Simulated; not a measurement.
# Ga: stress in a strained cell

Ga is deformed so: equal xx and yy strain of +2 %. What stress and forces result, by LAPW, PAW and all-electron datasets made for the crystal?

Method: DFT PBE, scalar-relativistic.

### Step 1. The structure to begin with

It takes space group Cmce (No. 64, orthorhombic). The conventional cell has a = 4.511 Å, b = 7.645 Å, c = 4.517 Å, α = 90.00°, β = 90.00°, γ = 90.00°. Ga (site symmetry m) has 7 Ga at 2.44 to 2.79 Å as nearest neighbours.

Coordinates:

```cif
data_structure
_symmetry_space_group_name_H-M 'P 1'
_symmetry_Int_Tables_number 1
_cell_length_a 4.4382
_cell_length_b 4.4382
_cell_length_c 4.5167
_cell_angle_alpha 90.000
_cell_angle_beta 90.000
_cell_angle_gamma 118.916
_cell_volume 77.88
loop_
_atom_site_label
_atom_site_type_symbol
_atom_site_fract_x
_atom_site_fract_y
_atom_site_fract_z
_atom_site_occupancy
Ga1 Ga 0.15250 0.84750 0.07850 1
Ga2 Ga 0.65250 0.34750 0.42150 1
Ga3 Ga 0.84750 0.15250 0.92150 1
Ga4 Ga 0.34750 0.65250 0.57850 1
```

Atoms are numbered in the order of the input: Ga1, Ga2, Ga3, Ga4.

### Step 2. The deformed structure

Space group Cmce before, Cmce after.

### Step 3. All-electron LAPW

The input, input.yaml:

```yaml
crystal:
  lattice:
    - [2.300457, -3.898848, 0.0]
    - [2.300457, 3.898848, 0.0]
    - [0.0, 0.0, 4.5167]
  atoms:
    - { symbol: Ga, position: [0.1525, 0.8475, 0.0785] }
    - { symbol: Ga, position: [0.6525, 0.3475, 0.4215] }
    - { symbol: Ga, position: [0.8475, 0.1525, 0.9215] }
    - { symbol: Ga, position: [0.3475, 0.6525, 0.5785] }
kpoints:
  mp_grid: { grid: [9, 9, 8] }
  band_path:
    path:
      - [0.0, 0.0, 0.0]
      - [-0.5, 0.5, 0.0]
      - [-0.337035342, 0.662964658, 0.0]
      - [0.337035342, 0.337035342, 0.0]
      - [0.0, 0.0, 0.0]
      - [0.0, 0.0, 0.5]
      - [0.337035342, 0.337035342, 0.5]
      - [-0.337035342, 0.662964658, 0.5]
      - [-0.5, 0.5, 0.5]
    npoints: 5
scf:
  occupations: { method: fermi_dirac, width: 0.05 }
hamiltonian:
  xc: pbe
  pseudopotentials: { kind: all_electron, lapw: { basis_error: 0.001 } }
output:
  forces: true
  stress: true
  eigenvalues: true
```

On the command line:

```
$ dft run input.yaml --threads 1 --pin off --max-ram 6144MiB --backend cpu --events-out ev --progress --plain --runs-dir out
```

Output, cut to the lines that bear on the results:

```text
LAPW: plane waves up to 9.043 Å⁻¹, error target 1.0e-3 eV per atom; small_component_spin mean_spin; Ga in spheres of 1.241 Å, 21 of its electrons in bands, Dirac shells []
[...]
Pseudopotentials: kind: all_electron
Pseudopotential: Ga, LAPW, valence charge 21, Koelling and Harmon's equation, gaussian nucleus
Functional definition: PBE
[...]
Crystal: 4 atoms, lattice volume = 81.022 Å³
Basis set: ecut = 311.5967038238436 eV, 1037 PW (Γ), exchange–correlation at level 2
Bands: 51, of which v1, the nominal top of the filled ones, is band 42 counted from 1 (41 counted from 0)
Symmetry: 8 space group operations
Space group: Cmce (ITA 64), of the structure as read, at distance tolerance 4.3e-5 Å
k-points: 125 of 648
[...]
SCF iter   1: F=—  HF=-211599.480565 eV  |F-HF|=—  |Δ(HF+E_count)|=         —  Δρ=1.84e-2  dr2=2.11e-1  ethr=2.50e-4  ⟨swp⟩=2.9  Hψ=39764  notcnv=0
[...]
the basis was enlarged: its passes take 117.4 KiB over the memory plan, 1 of 1 planned eigensolver slots
[...]
SCF iter   7: F=-211599.363578 eV  HF=-211599.363578 eV  |F-HF|=1.75e-9  |Δ(HF+E_count)|=   7.63e-7  Δρ=4.91e-6  dr2=2.00e-8  ethr=7.74e-10  ⟨swp⟩=3.0  Hψ=18822  notcnv=0
[...]
NSCF: frozen V_eff on 41 k-points
SCF converged after 7 iterations
Free energy (F): -211599.363578 eV
[...]
E sigma→0 (E₀):  -211599.359350 eV
Entropy (-TS):   -0.008455 eV (-2.114 meV/atom)
Fermi energy:    10.517006 eV
[...]
--- Forces (eV/Å), atoms counted from 1 ---
  atom   1  Ga    -0.00000000    -0.34946713     0.08671696
  atom   2  Ga    -0.00000000    -0.34946713    -0.08671696
  atom   3  Ga     0.00000000     0.34946713    -0.08671696
  atom   4  Ga     0.00000000     0.34946713     0.08671696
[...]
--- Stress (GPa, compression-positive) ---
       -0.120923       0.000000       0.000000
        0.000000       0.486091       0.000000
        0.000000       0.000000      -0.023201
  P = ⅓ Tr σ = 0.1140 GPa (1.140 kbar)
--- Band table (eV; the first three rows and the last of 125) ---
[...]
```

It took 2.7 min on 1 thread of Arm Neoverse V1, shared host; peak memory 0.95 GiB.

This run gives: pressure 0.11 GPa; no gap; largest force 0.360 eV/Å.

### Step 4. PAW on the default files

The input, input.yaml:

```yaml
crystal:
  lattice:
    - [2.300457, -3.898848, 0.0]
    - [2.300457, 3.898848, 0.0]
    - [0.0, 0.0, 4.5167]
  atoms:
    - { symbol: Ga, position: [0.1525, 0.8475, 0.0785] }
    - { symbol: Ga, position: [0.6525, 0.3475, 0.4215] }
    - { symbol: Ga, position: [0.8475, 0.1525, 0.9215] }
    - { symbol: Ga, position: [0.3475, 0.6525, 0.5785] }
kpoints:
  mp_grid: { grid: [9, 9, 8] }
scf:
  occupations: { method: fermi_dirac, width: 0.05 }
hamiltonian:
  xc: pbe
  pseudopotentials: { kind: paw }
output:
  forces: true
  stress: true
  eigenvalues: true
  efg: { contact_densities: true }
  write_density: true
  write_potential: true
  elf: true
  volumetric_format: npy
```

On the command line:

```
$ dft run input.yaml --threads 1 --pin off --max-ram 6144MiB --backend cpu --events-out ev --progress --plain --runs-dir out
```

Output:

```text
Engine: dft
Pseudopotentials: kind: paw
Pseudopotential: Ga, paw, valence charge 13, recommended cutoff 420 eV (normal)
[... 1 set-up line as earlier in the session ...]
  parameter kappa = 0.804
  parameter beta = 0.06672455060314922
  exchange = pbe_x(kappa = kappa, mu = beta*pi^2/3)
  correlation = pbe_c(beta = beta)
Crystal: 4 atoms, lattice volume = 81.022 Å³
Basis set: ecut = 420 eV, 1589 PW (Γ), exchange–correlation on 64×64×64 points (8 copies of the dense FFT grid, shifted against one another)
Bands: 32, of which v1, the nominal top of the filled ones, is band 26 counted from 1 (25 counted from 0)
[... 2 set-up lines as earlier in the session ...]
k-points: 125 of 648
Non-local potential: Ga, projectors of the file, l = 0: 2, l = 1: 2, l = 2: 3, l = 3: 1
PAW form: soft (Blöchl's): semilocal exchange-correlation on the pseudo side does not see the compensation charge
PAW one-centre angular grid: Ga, 590 points (default); XC on 64 Gauss nodes
Initial density: superposition of atomic densities (neutral atoms: chi_scale 0, normalization atom), corrected by the library's trained network
Initial wavefunctions: pseudopotential atomic-orbital guess
Functional: x = pbe(κ = 0.804, μ = 0.2195149727645171), c = pbe(β = 0.06672455060314922)
SCF iter   1: F=—  HF=-15132.058390 eV  |F-HF|=—  |Δ(HF+E_count)|=         —  Δρ=1.18e-3  dr2=1.11e-3  ethr=1.77e-3  ⟨swp⟩=5.9  Hψ=15419  notcnv=0  defer=5
preconditioner: auto → Kerker (q_TF=auto, 2.534 Å⁻¹)  [metal: Δε(μ)=0.022 eV  Ē_g=15.982 eV  σ=0.050 eV  W_gap=0.11  n_scr=20 (ndim 8)  ℏωp=29.7 eV  f_vac=0.007  D(μ)=1.03/eV (n_scr^D=2)]
SCF iter   2: F=—  HF=-15132.056839 eV  |F-HF|=—  |Δ(HF+E_count)|=   1.55e-3  Δρ=7.05e-4  dr2=4.75e-4  ethr=2.13e-6  ⟨swp⟩=2.0  Hψ=7635  notcnv=0  defer=5
SCF iter   3: F=—  HF=-15132.056807 eV  |F-HF|=—  |Δ(HF+E_count)|=   3.18e-5  Δρ=4.00e-4  dr2=1.94e-4  ethr=9.14e-7  ⟨swp⟩=2.0  Hψ=6481  notcnv=0  defer=5
SCF iter   4: F=—  HF=-15132.056829 eV  |F-HF|=—  |Δ(HF+E_count)|=   2.13e-5  Δρ=1.60e-4  dr2=1.94e-5  ethr=3.73e-7  ⟨swp⟩=2.0  Hψ=4672  notcnv=0  defer=5
SCF iter   5: F=—  HF=-15132.056832 eV  |F-HF|=—  |Δ(HF+E_count)|=   3.34e-6  Δρ=4.81e-5  dr2=2.30e-6  ethr=3.74e-8  ⟨swp⟩=2.0  Hψ=7157  notcnv=0  defer=5
SCF iter   6: F=—  HF=-15132.056833 eV  |F-HF|=—  |Δ(HF+E_count)|=   1.04e-6  Δρ=1.13e-5  dr2=1.40e-7  ethr=4.43e-9  ⟨swp⟩=2.0  Hψ=4657  notcnv=0  defer=5
SCF iter   7: F=-15132.056833 eV  HF=-15132.056833 eV  |F-HF|=6.68e-10  |Δ(HF+E_count)|=   6.72e-8  Δρ=4.75e-6  dr2=2.43e-8  ethr=1.92e-10  ⟨swp⟩=9.3  Hψ=24474  notcnv=0
SCF 1 converged in 7 iterations: F = -15132.056833 eV  dr2 = 2.43e-8
SCF converged after 7 iterations
Free energy (F): -15132.056833 eV
Harris-Foulkes:  -15132.056833 eV  (|F-HF|=6.68e-10)
Internal energy: -15132.048373 eV  (E = F + TS)
E sigma→0 (E₀):  -15132.052603 eV
Entropy (-TS):   -0.008460 eV (-2.115 meV/atom)
Fermi energy:    8.601676 eV
--- Per-component energies (eV) ---
  E_band       = -198.495335
  E_kinetic    = 459.861482
  E_local      = -7670.181377  (includes V_loc(G=0)·N_el)
  E_nonlocal   = 1690.486538
  E_hartree    = 3590.783431
  E_xc         = -276.797883
  E_vxc        = -231.991215  (∫ρ·V_xc dr)
  E_paw        = -7945.466793  (= ΣΔE_a)
  E_vpaw       = -1628.248106  (= ΣTr[D̂ρ^β])
  E_aug_tail   = -0.000444  (compensation charges beyond the density's cutoff)
  E_ewald      = -4980.733327
  E_smearing   = -0.008460  (= −TS)
  E_closure    = -0.000000  (closes the sum)
  Σ components = -15132.056833   (vs F -15132.056833, Δ=0.00e0)
--- Forces (eV/Å), atoms counted from 1 ---
  atom   1  Ga     0.00000000    -0.35072558     0.08708825
  atom   2  Ga     0.00000000    -0.35072558    -0.08708825
  atom   3  Ga     0.00000000     0.35072558    -0.08708825
  atom   4  Ga     0.00000000     0.35072558     0.08708825
  max |Σ_I F_I| component: 1.11e-16 eV/Å
--- Stress (GPa, compression-positive) ---
       -0.143468       0.000000       0.000000
        0.000000       0.479761       0.000000
        0.000000       0.000000      -0.046875
  P = ⅓ Tr σ = 0.0965 GPa (0.965 kbar)
--- PAW observables at the nuclei: V_zz in 10²¹ V/m², potentials from the cell's mean, atoms counted from 1 ---
  atom   1  Ga V_zz =    -5.189560   η = 0.2112   by run symmetry: allowed
            electrostatic potential = -4131.813318 V   contact ρ = 187433.446380 e/Å³
  atom   2  Ga V_zz =    -5.189560   η = 0.2112   by run symmetry: allowed
            electrostatic potential = -4131.813318 V   contact ρ = 187433.446380 e/Å³
  atom   3  Ga V_zz =    -5.189560   η = 0.2112   by run symmetry: allowed
            electrostatic potential = -4131.813318 V   contact ρ = 187433.446380 e/Å³
  atom   4  Ga V_zz =    -5.189560   η = 0.2112   by run symmetry: allowed
            electrostatic potential = -4131.813318 V   contact ρ = 187433.446380 e/Å³
--- Band table (eV; the first three rows and the last of 125) ---
  k-point 0: bands = ["-6.4439", "-6.4329", "-6.4304", "-6.4055", "-6.3573", "-6.3328", "-6.2885", "-6.2331", "-6.2312", "-6.2087", "-6.1947", "-6.1922", "-6.1877", "-6.1516", "-6.1399", "-6.0872", "-6.0356", "-6.0161", "-6.0043", "-5.9075", "-2.1407", "4.4453", "5.1640", "6.6883", "7.0551", "7.7207", "9.3915", "9.5270", "9.5418", "13.5837", "14.0702", "15.1535"]
  k-point 1: bands = ["-6.4536", "-6.4234", "-6.4184", "-6.4080", "-6.3574", "-6.3310", "-6.2912", "-6.2649", "-6.2261", "-6.2157", "-6.2008", "-6.1778", "-6.1684", "-6.1504", "-6.1474", "-6.0752", "-6.0356", "-6.0168", "-6.0050", "-5.9130", "-2.0254", "3.2820", "6.2854", "6.7920", "7.1718", "7.8009", "9.2235", "9.5729", "9.9777", "12.7505", "13.3437", "14.2218"]
  k-point 2: bands = ["-6.4542", "-6.4135", "-6.4085", "-6.4034", "-6.3567", "-6.3342", "-6.2947", "-6.2791", "-6.2522", "-6.2467", "-6.1820", "-6.1752", "-6.1659", "-6.1504", "-6.1142", "-6.0540", "-6.0351", "-6.0191", "-6.0082", "-5.9298", "-1.6798", "1.9202", "7.1011", "7.4485", "7.5152", "8.0205", "9.1702", "9.6238", "10.3839", "12.1969", "12.3375", "12.8533"]
  k-point 124: bands = ["-6.4604", "-6.4604", "-6.4047", "-6.4047", "-6.3767", "-6.3767", "-6.3190", "-6.3190", "-6.2216", "-6.2216", "-6.1520", "-6.1520", "-6.1184", "-6.1184", "-6.0882", "-6.0882", "-6.0188", "-6.0188", "-5.9710", "-5.9710", "1.2134", "1.2134", "3.3881", "3.3881", "7.5010", "7.5010", "7.7199", "7.7199", "14.8575", "14.8575", "16.3728", "16.3728"]
```

It took 25 s on 1 thread of Arm Neoverse V1, shared host; peak memory 0.52 GiB.

Result: pressure 0.10 GPa; no gap; largest force 0.361 eV/Å; Vzz Ga1 -5.19 (η = 0.21) (10²¹ V/m²).

The fields are shown in the conventional cell of this run's space group, carried over from its grid by interpolation.

Density in a lattice plane of the grid's cell (edges 7.80 and 4.52 Å, at 0.000 of the third edge), which holds Ga.

Ten even steps from ' ' (0.03 e/Å³) to '@' (38.95 e/Å³):
```
    ..##@@::                                    
      ..::                                      
                                                
                              ..::              
                            ..##@@::            
                ::::          ::::              
              ::@@##..                          
                ::..                            
                                                
                                        ::..    
                                      ::@@##..  
      ::::                              ::::    
```
Columns run along the first of these edges and rows up along the second, over one cell in 24 and 12 even steps from the bottom left corner. Atoms in the plane (fractional): Ga at (0.85, 0.08), Ga at (0.35, 0.42), Ga at (0.15, 0.92), Ga at (0.65, 0.58).

ELF in the same plane.

Ten even steps from ' ' (0.02) to '@' (0.63):
```
@@++....--  --====..      ..--++**##++==----++##
##++--    ::======......::--====++####**====**%%
++====----==++**++----==++====----==++**++----==
::--====++**##**====**%%##++--    ::======::....
  ..--++**##++==----++##@@++....--  --====..    
    ..--++====..    --**@@**--    ..====++--..  
      ..====--  --....++@@##++----==++##**++--..
::....::======::    --++##%%**====**##**++====--
++==----++**++==----====++==----++**++==----====
##%%**====**####++====--::......======::    --++
@@##++----==++##**++--..      ..====--  --....++
@@**--    ..====++--..      ..--++====..    --**
```
Columns run along the first of these edges and rows up along the second, over one cell in 24 and 12 even steps from the bottom left corner. Atoms in the plane (fractional): Ga at (0.85, 0.08), Ga at (0.35, 0.42), Ga at (0.15, 0.92), Ga at (0.65, 0.58).

Both are smooth fields of the valence electrons: close to the nuclei they are not physical.

The highest ELF values outside the cores: 0.64 on the Ga–Ga line, 1.3 Å from Ga; 0.62 between the atoms, 1.3 Å from Ga.

### Step 5. All-electron PAW on datasets made for the crystal

input.yaml, as its differences from that of step 4:

```diff
@@ -16,3 +16,3 @@
   xc: pbe
-  pseudopotentials: { kind: paw }
+  pseudopotentials: { kind: all_electron, datasets: crystal }
 output:
@@ -22,5 +22 @@
   efg: { contact_densities: true }
-  write_density: true
-  write_potential: true
-  elf: true
-  volumetric_format: npy
```

On the command line:

```
$ dft run input.yaml --threads 1 --pin off --max-ram 6144MiB --backend cpu --events-out ev --progress --plain --runs-dir out
```

Output, cut to the lines that bear on the results:

```text
[...]
[... 1 set-up line as earlier in the session ...]
Pseudopotential: Ga, paw, valence charge 13, recommended cutoff 300 eV (normal), Koelling and Harmon's equation, gaussian nucleus
[... 1 set-up line as earlier in the session ...]
[...]
Crystal: 4 atoms, lattice volume = 81.022 Å³
Basis set: ecut = 300 eV, 941 PW (Γ), exchange–correlation on 54×54×54 points (8 copies of the dense FFT grid, shifted against one another)
Bands: 32, of which v1, the nominal top of the filled ones, is band 26 counted from 1 (25 counted from 0)
[... 2 set-up lines as earlier in the session ...]
k-points: 125 of 648
[...]
SCF iter   1: F=—  HF=-211599.399651 eV  |F-HF|=—  |Δ(HF+E_count)|=         —  Δρ=2.47e-2  dr2=4.44e-1  ethr=9.11e-4  ⟨swp⟩=3.6  Hψ=20176  notcnv=0
[...]
--- Stress (GPa, compression-positive) ---
       -0.124157       0.000000       0.000000
        0.000000       0.485406       0.000000
        0.000000       0.000000      -0.025588
  P = ⅓ Tr σ = 0.1119 GPa (1.119 kbar)
--- PAW observables at the nuclei: V_zz in 10²¹ V/m², potentials from the cell's mean, atoms counted from 1 ---
  atom   1  Ga V_zz =    -5.217788   η = 0.2075   by run symmetry: allowed
            electrostatic potential = -4131.805207 V   contact ρ = 187503.159060 e/Å³
  atom   2  Ga V_zz =    -5.217788   η = 0.2075   by run symmetry: allowed
            electrostatic potential = -4131.805207 V   contact ρ = 187503.159060 e/Å³
  atom   3  Ga V_zz =    -5.217788   η = 0.2075   by run symmetry: allowed
            electrostatic potential = -4131.805207 V   contact ρ = 187503.159060 e/Å³
  atom   4  Ga V_zz =    -5.217788   η = 0.2075   by run symmetry: allowed
            electrostatic potential = -4131.805207 V   contact ρ = 187503.159060 e/Å³
--- Band table (eV; the first three rows and the last of 125) ---
[...]
```

Wall time 50 s (1 thread of Arm Neoverse V1, shared host); peak memory 0.93 GiB.

Result: pressure 0.11 GPa; no gap; largest force 0.360 eV/Å; Vzz Ga1 -5.22 (η = 0.21) (10²¹ V/m²).

### Step 6. Stress and forces compared

Stress (GPa, compression positive):

```
          method     xx    yy     zz    yz    xz    xy
            LAPW  -0.12  0.49  -0.02  0.00  0.00  0.00
             PAW  -0.14  0.48  -0.05  0.00  0.00  0.00
crystal datasets  -0.12  0.49  -0.03  0.00  0.00  0.00
```

Forces (eV/Å):

```
atom  LAPW x  LAPW y  LAPW z  PAW x   PAW y   PAW z  crystal datasets x  crystal datasets y  crystal datasets z
 Ga1   0.000  -0.349   0.087  0.000  -0.351   0.087               0.000              -0.350               0.087
 Ga2   0.000  -0.349  -0.087  0.000  -0.351  -0.087               0.000              -0.350              -0.087
 Ga3   0.000   0.349  -0.087  0.000   0.351  -0.087               0.000               0.350              -0.087
 Ga4   0.000   0.349   0.087  0.000   0.351   0.087               0.000               0.350               0.087
```

| method | pressure (GPa) | largest force (eV/Å) | Vzz Ga1 (10²¹ V/m²) | SCF cycles, all passes |
| --- | --- | --- | --- | --- |
| LAPW | 0.11 | 0.360 | – | 7 |
| PAW | 0.10 | 0.361 | -5.19 | 7 |
| crystal datasets | 0.11 | 0.360 | -5.22 | 9 |

### Step 7. Outcome

| quantity | value |
| --- | --- |
| pressure | LAPW 0.11, PAW 0.10, crystal datasets 0.11 GPa |
| largest shear or deviatoric stress (LAPW) | 0.37 GPa |

**Reading.** The largest part of the stress beyond the pressure is 0.37 GPa in size, in the yy component; the atoms are carried along and not relaxed. No run of the undeformed cell stands beside it, so the pressure holds what the given cell had before the change. PAW: stress within 0.02 GPa of LAPW, forces within 1 meV/Å. Crystal datasets: stress within 0.01 GPa of LAPW, forces within 1 meV/Å.
